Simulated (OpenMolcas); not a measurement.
# Ir⁵⁺ among point charges: CASSCF and CASPT2 levels and susceptibility

Aim: the splitting of the states of Ir⁵⁺ in the field of 6 point charges, its lowest levels with spin-orbit coupling and its magnetic susceptibility.

Method: state-averaged CASSCF and CASPT2, spin-orbit coupling by RASSI with atomic mean-field integrals. Code: OpenMolcas 26.06.

### Step 1. The system

```
Species                           : Ir⁵⁺ (iridium, Z = 77, 72 electrons)
Basis                             : ANO-RCC-VTZP [8s7p5d3f1g], 84 functions
Scalar Hamiltonian                : DKH2, point nucleus
Inactive shells                   : 1s 2s 2p 3s 3p 3d 4s 4p 4d 4f 5s 5p
Active space                      : 4 electrons in 5 orbitals (5d)
Some configurations of this space : 5d4
Orbitals                          : optimised for each spin and parity, averaged over all roots
```

Outer shells as boxes (Hund's rule):

5d4
```
5d [↑ ][↑ ][↑ ][↑ ][  ]
```

The ion sits among 6 point charges of -1.7 e arranged as an octahedron (Oh), 2.19 Å from the ion.

The work runs as a chain of OpenMolcas steps in one folder; each step below is one input file. Labels, J, g values, rates, χT and fits are worked out afterwards by a script from the matrices that RASSI stores. The input lists half of the charges; inversion (Group=XYZ) makes the rest.

### Step 2. GATEWAY and SEWARD: basis and integrals

a.inp reads:

```
&GATEWAY
Coord
1

Ir 0.0 0.0 0.0
Basis=ANO-RCC-VTZP
Group=XYZ
NoMove
AngMom=0.0 0.0 0.0
AMFI
XField
3 Angstrom 0
2.190000 0.000000 0.000000 -1.700000
0.000000 2.190000 0.000000 -1.700000
0.000000 0.000000 2.190000 -1.700000
&SEWARD
```

The program printed:

```text
Basis set label: IR.ANO-RCC...8S7P5D3F1G.

      Electronic valence basis set:
      ------------------
      Associated Effective Charge  77.000000 au
      Associated Actual Charge     77.000000 au
      Nuclear Model: Point charge

      Shell  nPrim  nBasis  Cartesian Spherical Contaminant
         s      24       8        X
         p      21       7        X
         d      15       5                 X
         f      11       3                 X
         g       4       1                 X
                  Relativistic Douglas-Kroll-Hess integrals:
                    - DKH order of Hamiltonian: 2
                    - DKH order of Properties : 0
                  Atomic mean-field integrals
```

### Step 3. Reference wave functions, quintets of even parity, 5 roots

a.inp reads:

```
&RASSCF
FileOrb=start.orb
Symmetry=1
Spin=5
nActEl=4 0 0
Inactive=15 19
Ras2=5 0
CIRoot=5 5 1
SDav=5
CIMx=300
Iter=120 100
PrWF=0.3
OrbListing=Nothing
MaxOrb=0
>>> COPY $Project.JobIph JOB001
```

start.orb holds the contracted functions of the basis, ordered by shell, or the orbitals of the step before.

The program printed, shortened:

```text
[...]
      Number of active orbitals                  5
[...]
      Spin quantum number                      2.0
[...]
      Active orbitals                            5   0
[...]
      Number of CSFs                             5
      Number of root(s) required                 5
[...]
      Convergence after  8 iterations
[...]
      Natural orbitals and occupation numbers for root  1
      sym 1:   1.000000   1.000000   1.000000   1.000000  -0.000000
      Natural orbitals and occupation numbers for root  2
      sym 1:   1.000000   1.000000  -0.000000   1.000000   1.000000
      Natural orbitals and occupation numbers for root  3
      sym 1:   1.000000  -0.000000   1.000000   1.000000   1.000000
::    RASSCF root number  1 Total energy: -17817.50825101
::    RASSCF root number  2 Total energy: -17817.50825101
::    RASSCF root number  3 Total energy: -17817.48785038
::    RASSCF root number  4 Total energy: -17817.48785038
::    RASSCF root number  5 Total energy: -17817.48785038
```

### Step 4. Reference wave functions, triplets of even parity, 45 roots

a.inp reads:

```
&RASSCF
FileOrb=start.orb
Symmetry=1
Spin=3
nActEl=4 0 0
Inactive=15 19
Ras2=5 0
CIRoot=45 45 1
SDav=45
CIMx=300
Iter=120 100
PrWF=0.3
OrbListing=Nothing
MaxOrb=0
>>> COPY $Project.JobIph JOB002
```

The program printed, shortened:

```text
[...]
      Number of active orbitals                  5
[...]
      Spin quantum number                      1.0
[...]
      Active orbitals                            5   0
[...]
      Number of CSFs                            45
      Number of root(s) required                45
[...]
      Convergence after  7 iterations
[...]
      Natural orbitals and occupation numbers for root  1
      sym 1:   1.749110   0.187212   0.065588   0.996716   1.001374
      Natural orbitals and occupation numbers for root  2
      sym 1:   1.747299   0.064653   0.189565   0.997739   1.000744
      Natural orbitals and occupation numbers for root  3
      sym 1:   1.001933   0.187314   0.065533   0.996163   1.749057
::    RASSCF root number  1 Total energy: -17817.42972432
::    RASSCF root number  2 Total energy: -17817.42972432
::    RASSCF root number  3 Total energy: -17817.42972432
[...]
::    RASSCF root number 27 Total energy: -17817.37358228
::    RASSCF root number 28 Total energy: -17817.37349018
::    RASSCF root number 29 Total energy: -17817.37349018
::    RASSCF root number 30 Total energy: -17817.37349018
```

### Step 5. Reference wave functions, singlets of even parity, 50 roots

a.inp reads:

```
&RASSCF
FileOrb=start.orb
Symmetry=1
Spin=1
nActEl=4 0 0
Inactive=15 19
Ras2=5 0
CIRoot=50 50 1
SDav=50
CIMx=300
Iter=120 100
PrWF=0.3
OrbListing=Nothing
MaxOrb=0
>>> COPY $Project.JobIph JOB003
```

The program printed, shortened:

```text
[...]
      Number of active orbitals                  5
[...]
      Spin quantum number                      0.0
[...]
      Active orbitals                            5   0
[...]
      Number of CSFs                            50
      Number of root(s) required                50
[...]
      Convergence after  7 iterations
[...]
      Natural orbitals and occupation numbers for root  1
      sym 1:   0.135789   1.762825   0.104209   0.813798   1.183378
      Natural orbitals and occupation numbers for root  2
      sym 1:   0.102459   0.839671   0.136429   1.770277   1.151164
      Natural orbitals and occupation numbers for root  3
      sym 1:   0.108916   1.699393   0.204876   1.015598   0.971217
::    RASSCF root number  1 Total energy: -17817.38456168
::    RASSCF root number  2 Total energy: -17817.38456168
::    RASSCF root number  3 Total energy: -17817.38456168
[...]
::    RASSCF root number 27 Total energy: -17817.31484233
::    RASSCF root number 28 Total energy: -17817.31386912
::    RASSCF root number 29 Total energy: -17817.30056423
::    RASSCF root number 30 Total energy: -17817.30056423
```

### Step 6. RASSI: spin-orbit coupling between the states

a.inp reads:

```
&RASSI
NrOfJobIphs=3 5 45 50
1 2 3 4 5
1 2 3 4 5 6 7 8 9 10 11 12 13 14 15 16 17 18 19 20 21 22 23 24 25 26 27
28 29 30 31 32 33 34 35 36 37 38 39 40 41 42 43 44 45
1 2 3 4 5 6 7 8 9 10 11 12 13 14 15 16 17 18 19 20 21 22 23 24 25 26 27
28 29 30 31 32 33 34 35 36 37 38 39 40 41 42 43 44 45 46 47 48 49 50
IphNames
JOB001
JOB002
JOB003
EJob
SpinOrbit
DIPRint=1.0
SOCoupling=1000.0
Subsets=2
Property=9
'ANGMOM' 1 'ANGMOM' 2 'ANGMOM' 3 'MLTPL  1' 1 'MLTPL  1' 2 'MLTPL  1' 3
'AMFI' 1 'AMFI' 2 'AMFI' 3
SOProperty=3
'ANGMOM' 1 'ANGMOM' 2 'ANGMOM' 3
```

The program printed, shortened:

```text
SPIN-FREE ENERGIES:
  (Shifted by EMIN (a.u.) =     -17817.5082510088)
 SF State       Relative EMIN(au)   Rel lowest level(eV)    D:o, cm**(-1)      L_eff
     1             0.0000000000        0.0000000000              0.0000         2.0
     2             0.0000000000        0.0000000000              0.0000         2.0
     3             0.0204006265        0.5551293267           4477.4200         2.0
     4             0.0204006265        0.5551293267           4477.4200         2.0
     5             0.0204006265        0.5551293267           4477.4200         2.0
     6             0.0785266936        2.1368201891          17234.6171         4.4
     7             0.0785266936        2.1368201891          17234.6171         4.4
     8             0.0785266936        2.1368201891          17234.6171         4.4
     9             0.0908668775        2.4726137006          19942.9744         5.0
    10             0.0908668775        2.4726137006          19942.9744         5.0
[...]
Eigenvalues of complex Hamiltonian:
   -----------------------------------
  (Shifted by EMIN (a.u.) =     -17817.5082510088)
 SO State       Relative EMIN(au)   Rel lowest level(eV)    D:o, cm**(-1)     J-value
     1            -0.0656240673        0.0000000000              0.0000         0.3
     2            -0.0419601682        0.6439274986           5193.6255         1.0
     3            -0.0419601682        0.6439274986           5193.6255         1.0
     4            -0.0419601682        0.6439274986           5193.6255         0.9
     5            -0.0243625053        1.1227843027           9055.8661         1.5
     6            -0.0243625053        1.1227843027           9055.8661         1.8
     7            -0.0202957191        1.2334471921           9948.4225         1.9
     8            -0.0202957191        1.2334471920           9948.4225         1.7
     9            -0.0202957191        1.2334471920           9948.4225         1.8
    10            -0.0117253707        1.4666582519          11829.3966         2.4
    11            -0.0008130678        1.7635971413          14224.3702         2.2
[...]
```

Time for these steps: 27 s (1 thread, shared host).

States without spin-orbit coupling:

```
state  degeneracy  E (cm-1)  free-ion L (%)
   5E           2         0         D (100)
  5T2           3      4477         D (100)
  3T1           3     17235          H (65)
   3E           2     19943          H (96)
  3T1           3     21223          H (43)
  3T2           3     21443          H (61)
  3A2           1     23095         F (100)
  3A1           1     24097         G (100)
  3T1           3     24577          H (69)
  3T2           3     25696          F (50)
   3E           2     26181          G (89)
  3T1           3     27019          G (63)
  1T2           3     27147          I (59)
   1E           2     27297          I (87)
  3T1           3     29556          F (42)
  3T2           3     29577          G (83)
  1A2           1     29743          I (99)
  1T2           3     30353          I (52)
  1A1           1     30432          I (46)
  1T1           3     31295          I (57)
   3E           2     32601          D (91)
  3T2           3     33961          D (96)
  1T2           3     33992          I (85)
   1E           2     34553          G (88)
```

With spin-orbit coupling:

| E (cm-1) | Degeneracy | Label | 2S+1 |
| --- | --- | --- | --- |
| 0.0 | 1 | A1 | 5 |
| 5194 | 3 | T1 | 5 |
| 9056 | 2 | E | 5 |
| 9948 | 3 | T2 | 5 |
| 11829 | 1 | A2 | 5 |
| 14224 | 3 | T2 | 5 |
| 15003 | 3 | T1 | 5 |
| 16363 | 1 | A1 | 5 |
| 16826 | 2 | E | 5 |
| 16918 | 3 | T1 | 5 |
| 17263 | 3 | T2 | 5 |
| 22110 | 1 | A1 | 3 |
| 24445 | 3 | T2 | 3 |
| 25082 | 2 | E | 3 |
| 26195 | 3 | T1 | 3 |
| 27907 | 3 | T1 | 3 |
| 29192 | 1 | A1 | 3 |
| 30407 | 3 | T2 | 3 |
| 31095 | 3 | T2 | 3 |
| 31244 | 2 | E | 3 |
| 31356 | 3 | T1 | 3 |
| 32591 | 3 | T1 | 3 |
| 33391 | 2 | E | 3 |
| 33627 | 1 | A2 | 3 |

The table of states holds 24 of 43 computed; the rest, higher up, is left out.

Powder χT (cm³ K/mol): 0.00 at 2 K, 0.00 at 5 K, 0.00 at 10 K, 0.00 at 20 K, 0.01 at 50 K, 0.02 at 100 K, 0.03 at 150 K, 0.04 at 200 K, 0.04 at 250 K, 0.05 at 300 K.

A ligand-field fit to the states below 45000 cm-1 gives 10Dq = 4527 cm-1, B = 936 cm-1 and C = 3909 cm-1 (C/B = 4.18), with a deviation of 62 cm-1.

Orbitals of the lowest block (energies include the constant potential of the surroundings):

```
shell     space  energy (hartree)  mean occupation  ⟨r²⟩ (bohr²)
   1s  inactive        -2806.1658            2.000      0.000388
   2s  inactive         -496.6200            2.000       0.00633
   2p  inactive         -433.4878            6.000       0.00529
   3s  inactive         -118.5205            2.000        0.0413
   3p  inactive          -99.6154            6.000        0.0421
   3d  inactive          -77.7960           10.000        0.0352
   4s  inactive          -26.4912            2.000         0.203
   4p  inactive          -20.1442            6.000         0.229
   4d  inactive          -11.9935           10.000         0.264
   4f  inactive           -2.9317           14.000         0.339
   5s  inactive           -4.0771            2.000          1.08
   5p  inactive           -2.2645            6.000          1.38
   5d      RAS2                              4.000          2.33
```

(Continued in part 2 of 2.)

Time and hardware: of two timed runs behind this, the shorter took 18 s of wall time and the longer 27 s, on one thread (processor not recorded).
